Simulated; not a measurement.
# Sn: a strain scan, part 2 of 2

The task, for Sn: see how energy and stress answer to the strain pattern (1, 1, 0, 0, 0, 0).

DFT r2SCAN, scalar-relativistic, plane waves, PAW. Earlier steps stand in the parts before.

## Step 8: At ε = 0.1500

File input.yaml:

```yaml
crystal:
  lattice:
    - [-2.1788495921, 2.1788495921, 1.8946518192]
    - [2.1788495921, -2.1788495921, 1.8946518192]
    - [2.1788495921, 2.1788495921, -1.8946518192]
  atoms:
    - { symbol: Sn, position: [0.0, 0.0, 0.0] }
basis:
  ecutwfc: 500
kpoints:
  mp_grid: { grid: [18, 18, 18] }
hamiltonian:
  xc: r2scan
scf:
  occupations: { method: gaussian, width: 0.15 }
output:
  forces: true
  stress: true
  eigenvalues: true
  write_density: true
  write_potential: true
  elf: true
  volumetric_format: npy
```

Run with:

```bash
$ dft run input.yaml --threads 1 --pin off --max-ram 2560MiB --backend cpu --events-out ev --progress --plain --runs-dir out
```

Log:

```text
Warning: RAYON_NUM_THREADS=1 ignored (pool sized by the plan → 1); use --threads N
Engine: dft, x86_64-unknown-linux-gnu
Pseudopotentials: kind: paw
Pseudopotential: Sn, paw, valence charge 14, recommended cutoff 500 eV (meta_gga), Sn.paw
Functional definition: r2SCAN
  parameter k0 = 0.174
  parameter k1 = 0.065
  parameter a1 = 4.9479
  exchange = r2scan_x(k0 = k0, k1 = k1, a1 = a1)
  correlation = r2scan_c
Crystal: 1 atoms, lattice volume = 35.979 Å³
Basis set: ecut = 500 eV, 911 PW (Γ), exchange–correlation on 108×108×108 points (64 copies of the dense FFT grid, shifted against one another)
Bands: 11, of which v1, the nominal top of the filled ones, is band 7 counted from 1 (6 counted from 0)
Symmetry: 16 space group operations
Space group: I4/mmm (ITA 139), of the structure as read, at distance tolerance 3.3e-5 Å
k-points: 480 of 5832
Non-local potential: Sn, projectors of the file, l = 0: 2, l = 1: 2, l = 2: 2, l = 3: 2
PAW form: soft (Blöchl's): semilocal exchange-correlation on the pseudo side does not see the compensation charge
PAW frozen core: Sn, regenerated for the run's functional (the file was generated under x = pbe(κ = 0.804, μ = 0.2195149727645171), c = pbe(β = 0.06672455060314922))
PAW one-centre angular grid: Sn, 590 points (default); XC on 249 of its mesh's 2787 points in the sphere
Initial density: superposition of atomic densities (neutral atoms: chi_scale 0, normalization atom), corrected by the library's trained network
Initial wavefunctions: pseudopotential atomic-orbital guess
Functional: x = r2scan, c = r2scan; τ floored in thin density (d = 2e-4 eV/Å³)
SCF iter   1: F=—  HF=-6038.131002 eV  |F-HF|=—  |Δ(HF+E_count)|=         —  Δρ=3.96e-3  dr2=2.86e-3  dr2_τ=1.02e-4  ethr=1.77e-3  ⟨swp⟩=5.0  Hψ=31508  notcnv=0
preconditioner: auto → Kerker (q_TF=auto, 2.331 Å⁻¹)  [metal: Δε(μ)=0.036 eV  Ē_g=22.997 eV  σ=0.150 eV  W_gap=0.13  n_scr=12 (ndim 8)  ℏωp=23.2 eV  f_vac=0.000  D(μ)=0.65/eV (n_scr^D=0)]
SCF iter   2: F=—  HF=-6038.134531 eV  |F-HF|=—  |Δ(HF+E_count)|=   3.53e-3  Δρ=1.96e-3  dr2=6.87e-4  dr2_τ=2.71e-5  ethr=2.05e-5  ⟨swp⟩=2.0  Hψ=12481  notcnv=0
SCF iter   3: F=—  HF=-6038.134986 eV  |F-HF|=—  |Δ(HF+E_count)|=   4.55e-4  Δρ=6.08e-4  dr2=1.02e-4  dr2_τ=3.40e-6  ethr=4.91e-6  ⟨swp⟩=2.0  Hψ=6161  notcnv=0
SCF iter   4: F=—  HF=-6038.135077 eV  |F-HF|=—  |Δ(HF+E_count)|=   9.04e-5  Δρ=1.76e-4  dr2=1.48e-5  dr2_τ=4.90e-8  ethr=7.32e-7  ⟨swp⟩=3.0  Hψ=8562  notcnv=0
SCF iter   5: F=—  HF=-6038.135098 eV  |F-HF|=—  |Δ(HF+E_count)|=   2.09e-5  Δρ=3.14e-5  dr2=4.72e-7  dr2_τ=5.09e-9  ethr=1.06e-7  ⟨swp⟩=2.0  Hψ=6169  notcnv=0
SCF iter   6: F=-6038.135099 eV  HF=-6038.135099 eV  |F-HF|=3.77e-8  |Δ(HF+E_count)|=   9.25e-7  Δρ=9.60e-6  dr2=2.15e-8  dr2_τ=6.76e-10  ethr=7.14e-10  ⟨swp⟩=11.3  Hψ=38366  notcnv=0
SCF 1 converged in 6 iterations: F = -6038.135099 eV  dr2 = 2.15e-8
SCF converged after 6 iterations
Free energy (F): -6038.135099 eV
Harris-Foulkes:  -6038.135099 eV  (|F-HF|=3.77e-8)
Internal energy: -6038.127677 eV  (E = F + TS)
E sigma→0 (E₀):  -6038.131388 eV
Entropy (-TS):   -0.007421 eV (-7.421 meV/atom)
Fermi energy:    7.150080 eV
--- Per-component energies (eV) ---
  E_band       = -139.037117
  E_kinetic    = 182.620779
  E_local      = -1015.486691  (includes V_loc(G=0)·N_el)
  E_nonlocal   = -33.455399
  E_hartree    = 591.650494
  E_xc         = -373.477225
  E_vxc        = -102.771038  (∫ρ·V_xc dr)
  E_paw        = -4156.824801  (= ΣΔE_a)
  E_vpaw       = -359.986183  (= ΣTr[D̂ρ^β])
  E_aug_tail   = -0.000000  (compensation charges beyond the density's cutoff)
  E_vtau       = 6.740118  (kinetic-family band-sum trace: ∫τ·v_τ [+ j·A + Jᵃ·Aᵃ] dr)
  E_ewald      = -1233.890153
  E_core_change = 0.735320  (= ΣΔE_core)
  E_smearing   = -0.007421  (= −TS)
  E_closure    = -0.000000  (closes the sum)
  Σ components = -6038.135099   (vs F -6038.135099, Δ=0.00e0)
--- Forces (eV/Å), atoms counted from 1 ---
  atom   1  Sn    -0.00000000     0.00000000     0.00000000
  max |Σ_I F_I| component: 1.48e-31 eV/Å
--- Stress (GPa, compression-positive) ---
       -7.162172       0.000000       0.000000
        0.000000      -7.162172       0.000000
        0.000000       0.000000      -8.351656
  P = ⅓ Tr σ = -7.5587 GPa (-75.587 kbar)
--- Band table (eV; the first three rows and the last of 480) ---
  k-point 0: bands = ["-15.1267", "-15.1065", "-15.1065", "-15.0784", "-15.0475", "-2.6897", "12.7757", "12.7757", "13.7460", "17.0221", "18.1241"]
  k-point 1: bands = ["-15.1253", "-15.1069", "-15.1040", "-15.0790", "-15.0480", "-2.6399", "12.2311", "12.7895", "13.6093", "17.1947", "18.1752"]
  k-point 2: bands = ["-15.1213", "-15.1079", "-15.0970", "-15.0807", "-15.0495", "-2.4909", "11.0377", "12.8268", "13.2574", "17.2785", "17.9719"]
  k-point 479: bands = ["-15.1303", "-15.1128", "-15.0317", "-15.0317", "-15.0178", "3.0006", "6.1605", "6.1605", "8.4406", "11.0755", "12.3724"]
```

Run time: 55 s. Hardware: 1 thread of Intel Xeon at 2.50GHz (Skylake/Cascade Lake), shared host; peak memory 0.59 GiB.

The maps below are laid out on this run's own conventional cell (a, b, c = 4.358, 4.358, 3.789 Å).

Density in a lattice plane of the grid's cell (edges 4.36 and 3.79 Å, at 0.000 of the third edge), which holds Sn.

Values in e/Å³, 10 rows by 12 columns:
```
 8.38  4.71  1.22  0.30  0.11  0.06  0.04  0.06  0.11  0.30  1.22  4.70
 1.52  1.00  0.42  0.18  0.09  0.05  0.04  0.05  0.09  0.18  0.42  1.00
 0.30  0.25  0.16  0.10  0.06  0.05  0.04  0.05  0.06  0.10  0.16  0.25
 0.12  0.11  0.08  0.06  0.05  0.04  0.04  0.04  0.05  0.06  0.08  0.11
 0.08  0.07  0.06  0.05  0.05  0.04  0.04  0.04  0.05  0.05  0.06  0.07
 0.12  0.11  0.08  0.06  0.05  0.04  0.04  0.04  0.05  0.06  0.08  0.11
 0.30  0.25  0.16  0.10  0.06  0.05  0.04  0.05  0.06  0.10  0.16  0.25
 1.52  1.00  0.42  0.18  0.09  0.05  0.04  0.05  0.09  0.18  0.42  1.00
 8.38  4.70  1.22  0.30  0.11  0.06  0.04  0.06  0.11  0.30  1.22  4.71
16.58  8.85  1.99  0.38  0.12  0.06  0.04  0.06  0.12  0.38  1.99  8.85
```
Columns run along the first of these edges and rows up along the second, over one cell in 12 and 10 even steps from the bottom left corner. Atoms in the plane (fractional): Sn at (0.00, 0.00).

ELF in the same plane.

Ten even steps from '0' (0.00) to '9' (0.39):
```
000378899742224799887300
113588999742224799988531
456888998632223689988865
788889997532223579998888
888999986422222468999988
999999764322222346799999
888876543222222234567888
666554433222222233445566
554444332222222223344445
666554433222222233445566
888876543222222234567888
999999764322222346799999
888999986422222468999988
788889997532223579998888
456888998632223689988865
113588999742224799988531
000378899742224799887300
000268899742224799886200
```
Columns run along the first of these edges and rows up along the second, over one cell in 24 and 18 even steps from the bottom left corner. Atoms in the plane (fractional): Sn at (0.00, 0.00).

Both are smooth fields of the valence electrons: close to the nuclei they are not physical.

## Step 9: Point ε = -0.1125

File input.yaml:

```yaml
crystal:
  lattice:
    - [-1.6815034895, 1.6815034895, 1.8946518192]
    - [1.6815034895, -1.6815034895, 1.8946518192]
    - [1.6815034895, 1.6815034895, -1.8946518192]
  atoms:
    - { symbol: Sn, position: [0.0, 0.0, 0.0] }
basis:
  ecutwfc: 500
kpoints:
  mp_grid: { grid: [18, 18, 18] }
hamiltonian:
  xc: r2scan
scf:
  occupations: { method: gaussian, width: 0.15 }
output:
  forces: true
  stress: true
  eigenvalues: true
```

Run with:

```bash
$ dft run input.yaml --threads 1 --pin off --max-ram 2560MiB --backend cpu --events-out ev --progress --plain --runs-dir out
```

Log:

```text
[... 31 lines left out ...]
SCF 1 converged in 6 iterations: F = -6038.104953 eV  dr2 = 1.30e-9
SCF converged after 6 iterations
Free energy (F): -6038.104953 eV
Harris-Foulkes:  -6038.104953 eV  (|F-HF|=1.09e-9)
Internal energy: -6038.099118 eV  (E = F + TS)
E sigma→0 (E₀):  -6038.102036 eV
Entropy (-TS):   -0.005836 eV (-5.836 meV/atom)
Fermi energy:    14.848507 eV
--- Per-component energies (eV) ---
  E_band       = -38.965141
  E_kinetic    = 189.807242
  E_local      = -653.801718  (includes V_loc(G=0)·N_el)
  E_nonlocal   = -32.729834
  E_hartree    = 460.437383
  E_xc         = -376.762235
  E_vxc        = -107.484933  (∫ρ·V_xc dr)
  E_paw        = -4158.446523  (= ΣΔE_a)
  E_vpaw       = -362.459990  (= ΣTr[D̂ρ^β])
  E_aug_tail   = -0.000000  (compensation charges beyond the density's cutoff)
  E_vtau       = 6.828413  (kinetic-family band-sum trace: ∫τ·v_τ [+ j·A + Jᵃ·Aᵃ] dr)
  E_ewald      = -1467.338752
  E_core_change = 0.735320  (= ΣΔE_core)
  E_smearing   = -0.005836  (= −TS)
  E_closure    = 0.000000  (closes the sum)
  Σ components = -6038.104953   (vs F -6038.104953, Δ=0.00e0)
--- Forces (eV/Å), atoms counted from 1 ---
  atom   1  Sn    -0.00000000     0.00000000     0.00000000
  max |Σ_I F_I| component: 3.08e-32 eV/Å
--- Stress (GPa, compression-positive) ---
       21.605382      -0.000000      -0.000000
       -0.000000      21.605382      -0.000000
       -0.000000       0.000000      20.044832
  P = ⅓ Tr σ = 21.0852 GPa (210.852 kbar)
--- Band table (eV; the first three rows and the last of 480) ---
  k-point 0: bands = ["-7.8229", "-7.8229", "-7.7494", "-7.5859", "-7.4889", "1.0661", "25.2385", "25.7920", "25.7920", "26.8908", "29.2390"]
  k-point 1: bands = ["-7.8273", "-7.8085", "-7.7479", "-7.5834", "-7.4917", "1.1597", "24.6726", "25.3180", "25.3832", "26.4668", "28.0200"]
  k-point 2: bands = ["-7.8401", "-7.7669", "-7.7450", "-7.5761", "-7.4988", "1.4413", "23.5315", "23.9556", "24.3253", "25.7060", "26.4521"]
  k-point 479: bands = ["-7.9205", "-7.8737", "-7.4192", "-7.3660", "-7.3660", "12.0861", "13.3959", "14.9549", "14.9549", "19.0686", "19.5004"]
```

It took 26 s on 1 thread of Intel Xeon at 2.50GHz (Skylake/Cascade Lake), shared host; peak memory 0.49 GiB.

## Step 10: At ε = 0.0750

input.yaml: that of step 9 with these lines changed.

```diff
@@ -2,5 +2,5 @@
   lattice:
-    - [-1.6815034895, 1.6815034895, 1.8946518192]
-    - [1.6815034895, -1.6815034895, 1.8946518192]
-    - [1.6815034895, 1.6815034895, -1.8946518192]
+    - [-2.0367507056, 2.0367507056, 1.8946518192]
+    - [2.0367507056, -2.0367507056, 1.8946518192]
+    - [2.0367507056, 2.0367507056, -1.8946518192]
   atoms:
```

Run with:

```bash
$ dft run input.yaml --threads 1 --pin off --max-ram 2560MiB --backend cpu --events-out ev --progress --plain --runs-dir out
```

Log:

```text
[... 30 lines left out ...]
SCF 1 converged in 6 iterations: F = -6038.314552 eV  dr2 = 3.52e-8
SCF converged after 6 iterations
Free energy (F): -6038.314552 eV
Harris-Foulkes:  -6038.314551 eV  (|F-HF|=9.15e-8)
Internal energy: -6038.308344 eV  (E = F + TS)
E sigma→0 (E₀):  -6038.311448 eV
Entropy (-TS):   -0.006207 eV (-6.207 meV/atom)
Fermi energy:    8.784496 eV
--- Per-component energies (eV) ---
  E_band       = -116.946684
  E_kinetic    = 183.864827
  E_local      = -923.938876  (includes V_loc(G=0)·N_el)
  E_nonlocal   = -33.325809
  E_hartree    = 556.990964
  E_xc         = -374.109958
  E_vxc        = -103.659935  (∫ρ·V_xc dr)
  E_paw        = -4157.213755  (= ΣΔE_a)
  E_vpaw       = -360.599154  (= ΣTr[D̂ρ^β])
  E_aug_tail   = -0.000000  (compensation charges beyond the density's cutoff)
  E_vtau       = 6.730113  (kinetic-family band-sum trace: ∫τ·v_τ [+ j·A + Jᵃ·Aᵃ] dr)
  E_ewald      = -1291.311057
  E_core_change = 0.735320  (= ΣΔE_core)
  E_smearing   = -0.006207  (= −TS)
  E_closure    = 0.000000  (closes the sum)
  Σ components = -6038.314552   (vs F -6038.314552, Δ=0.00e0)
--- Forces (eV/Å), atoms counted from 1 ---
  atom   1  Sn    -0.00000000     0.00000000    -0.00000000
  max |Σ_I F_I| component: 1.97e-31 eV/Å
--- Stress (GPa, compression-positive) ---
       -5.118856       0.000000      -0.000000
        0.000000      -5.118856      -0.000000
       -0.000000      -0.000000      -6.289443
  P = ⅓ Tr σ = -5.5091 GPa (-55.091 kbar)
--- Band table (eV; the first three rows and the last of 480) ---
  k-point 0: bands = ["-13.4972", "-13.4844", "-13.4844", "-13.4110", "-13.3843", "-1.8516", "15.6740", "15.6740", "16.1838", "20.0793", "21.1942"]
  k-point 1: bands = ["-13.4953", "-13.4852", "-13.4802", "-13.4121", "-13.3849", "-1.7920", "15.0604", "15.6626", "15.9784", "19.9586", "20.8872"]
  k-point 2: bands = ["-13.4900", "-13.4873", "-13.4681", "-13.4151", "-13.3865", "-1.6133", "13.6958", "15.4739", "15.6213", "19.4553", "20.1649"]
  k-point 479: bands = ["-13.5066", "-13.4905", "-13.3556", "-13.3556", "-13.3406", "5.4938", "7.9245", "7.9245", "9.2456", "12.8064", "13.4549"]
```

Wall time 40 s (1 thread of Intel Xeon at 2.50GHz (Skylake/Cascade Lake), shared host); peak memory 0.57 GiB.

## Step 11: ε = -0.0375

input.yaml: that of step 10 with these lines changed.

```diff
@@ -2,5 +2,5 @@
   lattice:
-    - [-2.0367507056, 2.0367507056, 1.8946518192]
-    - [2.0367507056, -2.0367507056, 1.8946518192]
-    - [2.0367507056, 2.0367507056, -1.8946518192]
+    - [-1.823602376, 1.823602376, 1.8946518192]
+    - [1.823602376, -1.823602376, 1.8946518192]
+    - [1.823602376, 1.823602376, -1.8946518192]
   atoms:
```

Run with:

```bash
$ dft run input.yaml --threads 1 --pin off --max-ram 2560MiB --backend cpu --events-out ev --progress --plain --runs-dir out
```

Log:

```text
[... 30 lines left out ...]
SCF 1 converged in 6 iterations: F = -6038.375857 eV  dr2 = 9.01e-8
SCF converged after 6 iterations
Free energy (F): -6038.375857 eV
Harris-Foulkes:  -6038.375857 eV  (|F-HF|=2.64e-7)
Internal energy: -6038.369291 eV  (E = F + TS)
E sigma→0 (E₀):  -6038.372574 eV
Entropy (-TS):   -0.006567 eV (-6.567 meV/atom)
Fermi energy:    11.988471 eV
--- Per-component energies (eV) ---
  E_band       = -75.004543
  E_kinetic    = 186.794655
  E_local      = -770.291440  (includes V_loc(G=0)·N_el)
  E_nonlocal   = -33.025270
  E_hartree    = 501.046466
  E_xc         = -375.443166
  E_vxc        = -105.581834  (∫ρ·V_xc dr)
  E_paw        = -4157.960444  (= ΣΔE_a)
  E_vpaw       = -361.754244  (= ΣTr[D̂ρ^β])
  E_aug_tail   = -0.000000  (compensation charges beyond the density's cutoff)
  E_vtau       = 6.761649  (kinetic-family band-sum trace: ∫τ·v_τ [+ j·A + Jᵃ·Aᵃ] dr)
  E_ewald      = -1390.225412
  E_core_change = 0.735320  (= ΣΔE_core)
  E_smearing   = -0.006567  (= −TS)
  E_closure    = 0.000000  (closes the sum)
  Σ components = -6038.375857   (vs F -6038.375857, Δ=0.00e0)
--- Forces (eV/Å), atoms counted from 1 ---
  atom   1  Sn    -0.00000000     0.00000000    -0.00000000
  max |Σ_I F_I| component: 2.47e-31 eV/Å
--- Stress (GPa, compression-positive) ---
        3.933076       0.000000      -0.000000
        0.000000       3.933076      -0.000000
       -0.000000       0.000000       4.698992
  P = ⅓ Tr σ = 4.1884 GPa (41.884 kbar)
--- Band table (eV; the first three rows and the last of 480) ---
  k-point 0: bands = ["-10.4251", "-10.4251", "-10.4127", "-10.2491", "-10.2238", "-0.2861", "21.0008", "21.2499", "21.2499", "24.6097", "25.2252"]
  k-point 1: bands = ["-10.4273", "-10.4161", "-10.4105", "-10.2489", "-10.2259", "-0.2082", "20.6189", "20.6337", "21.0765", "23.9665", "24.2185"]
  k-point 2: bands = ["-10.4334", "-10.4046", "-10.3900", "-10.2483", "-10.2315", "0.0258", "19.0623", "19.7763", "20.6119", "23.1357", "23.1993"]
  k-point 479: bands = ["-10.4638", "-10.4490", "-10.1597", "-10.1445", "-10.1445", "10.0948", "10.7475", "11.5727", "11.5727", "15.9948", "16.2676"]
```

It took 30 s on 1 thread of Intel Xeon at 2.50GHz (Skylake/Cascade Lake), shared host; peak memory 0.51 GiB.

## Step 12: Point ε = 0.1312

input.yaml: that of step 11 with these lines changed.

```diff
@@ -2,5 +2,5 @@
   lattice:
-    - [-1.823602376, 1.823602376, 1.8946518192]
-    - [1.823602376, -1.823602376, 1.8946518192]
-    - [1.823602376, 1.823602376, -1.8946518192]
+    - [-2.1432301379, 2.1432301379, 1.8946518192]
+    - [2.1432301379, -2.1432301379, 1.8946518192]
+    - [2.1432301379, 2.1432301379, -1.8946518192]
   atoms:
```

Run with:

```bash
$ dft run input.yaml --threads 1 --pin off --max-ram 2560MiB --backend cpu --events-out ev --progress --plain --runs-dir out
```

Log:

```text
Warning: RAYON_NUM_THREADS=1 ignored (pool sized by the plan → 1); use --threads N
[... 9 set-up lines as earlier in the session ...]
Crystal: 1 atoms, lattice volume = 34.812 Å³
Basis set: ecut = 500 eV, 895 PW (Γ), exchange–correlation on 108×108×108 points (64 copies of the dense FFT grid, shifted against one another)
Bands: 11, of which v1, the nominal top of the filled ones, is band 7 counted from 1 (6 counted from 0)
[... 2 set-up lines as earlier in the session ...]
k-points: 480 of 5832
[... 7 set-up lines as earlier in the session ...]
SCF iter   1: F=—  HF=-6038.182517 eV  |F-HF|=—  |Δ(HF+E_count)|=         —  Δρ=4.03e-3  dr2=2.75e-3  dr2_τ=8.94e-5  ethr=1.77e-3  ⟨swp⟩=5.0  Hψ=31508  notcnv=0
preconditioner: auto → Kerker (q_TF=auto, 2.344 Å⁻¹)  [metal: Δε(μ)=0.007 eV  Ē_g=23.124 eV  σ=0.150 eV  W_gap=0.02  n_scr=12 (ndim 8)  ℏωp=23.5 eV  f_vac=0.000  D(μ)=0.63/eV (n_scr^D=0)]
SCF iter   2: F=—  HF=-6038.185675 eV  |F-HF|=—  |Δ(HF+E_count)|=   3.16e-3  Δρ=2.01e-3  dr2=6.70e-4  dr2_τ=2.65e-5  ethr=1.96e-5  ⟨swp⟩=2.0  Hψ=12455  notcnv=0  defer=1
SCF iter   3: F=—  HF=-6038.186122 eV  |F-HF|=—  |Δ(HF+E_count)|=   4.47e-4  Δρ=5.95e-4  dr2=8.90e-5  dr2_τ=3.30e-6  ethr=4.79e-6  ⟨swp⟩=2.0  Hψ=6163  notcnv=0  defer=1
SCF iter   4: F=—  HF=-6038.186201 eV  |F-HF|=—  |Δ(HF+E_count)|=   7.89e-5  Δρ=1.69e-4  dr2=1.26e-5  dr2_τ=4.24e-8  ethr=6.36e-7  ⟨swp⟩=3.0  Hψ=8586  notcnv=0  defer=1
SCF iter   5: F=—  HF=-6038.186220 eV  |F-HF|=—  |Δ(HF+E_count)|=   1.88e-5  Δρ=3.30e-5  dr2=5.05e-7  dr2_τ=6.22e-9  ethr=9.00e-8  ⟨swp⟩=2.0  Hψ=6169  notcnv=0  defer=1
SCF iter   6: F=-6038.186221 eV  HF=-6038.186221 eV  |F-HF|=4.28e-8  |Δ(HF+E_count)|=   1.03e-6  Δρ=1.03e-5  dr2=2.23e-8  dr2_τ=8.43e-10  ethr=7.14e-10  ⟨swp⟩=7.5  Hψ=26386  notcnv=0
SCF 1 converged in 6 iterations: F = -6038.186221 eV  dr2 = 2.23e-8
SCF converged after 6 iterations
Free energy (F): -6038.186221 eV
Harris-Foulkes:  -6038.186221 eV  (|F-HF|=4.28e-8)
Internal energy: -6038.179016 eV  (E = F + TS)
E sigma→0 (E₀):  -6038.182619 eV
Entropy (-TS):   -0.007204 eV (-7.204 meV/atom)
Fermi energy:    7.530001 eV
--- Per-component energies (eV) ---
  E_band       = -133.862803
  E_kinetic    = 182.892035
  E_local      = -993.232721  (includes V_loc(G=0)·N_el)
  E_nonlocal   = -33.427079
  E_hartree    = 583.133878
  E_xc         = -373.621247
  E_vxc        = -102.971678  (∫ρ·V_xc dr)
  E_paw        = -4156.914038  (= ΣΔE_a)
  E_vpaw       = -360.127351  (= ΣTr[D̂ρ^β])
  E_aug_tail   = -0.000000  (compensation charges beyond the density's cutoff)
  E_vtau       = 6.736171  (kinetic-family band-sum trace: ∫τ·v_τ [+ j·A + Jᵃ·Aᵃ] dr)
  E_ewald      = -1247.745163
  E_core_change = 0.735320  (= ΣΔE_core)
  E_smearing   = -0.007204  (= −TS)
  E_closure    = 0.000000  (closes the sum)
  Σ components = -6038.186221   (vs F -6038.186221, Δ=0.00e0)
--- Forces (eV/Å), atoms counted from 1 ---
  atom   1  Sn    -0.00000000     0.00000000     0.00000000
  max |Σ_I F_I| component: 9.86e-32 eV/Å
--- Stress (GPa, compression-positive) ---
       -6.860735       0.000000       0.000000
        0.000000      -6.860735       0.000000
        0.000000       0.000000      -7.971314
  P = ⅓ Tr σ = -7.2309 GPa (-72.309 kbar)
--- Band table (eV; the first three rows and the last of 480) ---
  k-point 0: bands = ["-14.7447", "-14.7258", "-14.7258", "-14.6885", "-14.6577", "-2.4916", "13.4492", "13.4492", "14.3091", "17.7214", "18.9821"]
  k-point 1: bands = ["-14.7432", "-14.7262", "-14.7230", "-14.6892", "-14.6582", "-2.4395", "12.8857", "13.4592", "14.1578", "17.8705", "18.8524"]
  k-point 2: bands = ["-14.7388", "-14.7275", "-14.7149", "-14.6912", "-14.6598", "-2.2835", "11.6497", "13.4843", "13.7724", "17.8398", "18.6295"]
  k-point 479: bands = ["-14.7492", "-14.7315", "-14.6399", "-14.6399", "-14.6250", "3.5819", "6.5634", "6.5634", "8.6308", "11.4753", "12.6165"]
```

Run time: 37 s. Hardware: 1 thread of Intel Xeon at 2.50GHz (Skylake/Cascade Lake), shared host; peak memory 0.58 GiB.

## Step 13: All points together

The scan, with free energies counted from the undisturbed cell:

```
      ε  ΔE (meV/atom)  stress on the pattern (GPa)  pressure (GPa)
-0.1500          608.1                       -74.46            35.9
-0.1125          290.6                       -43.21            21.1
-0.0750          105.1                       -21.88            11.0
-0.0375           19.7                        -7.87             4.2
 0.0000            0.0                         0.74            -0.4
 0.0375           23.8                         6.39            -3.5
 0.0750           81.0                        10.24            -5.5
 0.1125          161.9                        12.85            -6.8
 0.1312          209.3                        13.72            -7.2
 0.1500          260.4                        14.32            -7.6
```

## Step 14: Summary of results

What follows sums up all 2 parts.

| quantity | value |
| --- | --- |
| slope of the stress at ε = 0, over ±0.0375 | 190 GPa |

In words: The slope of the stress at zero strain, 190 GPa, estimates C11 + C22 + 2 C12 with clamped ions in this Cartesian frame. The step is wide, so higher orders mix in. No sampled point lies below the undisturbed cell. Compression costs more than tension: 608.1 against 260.4 meV/atom at the ends.
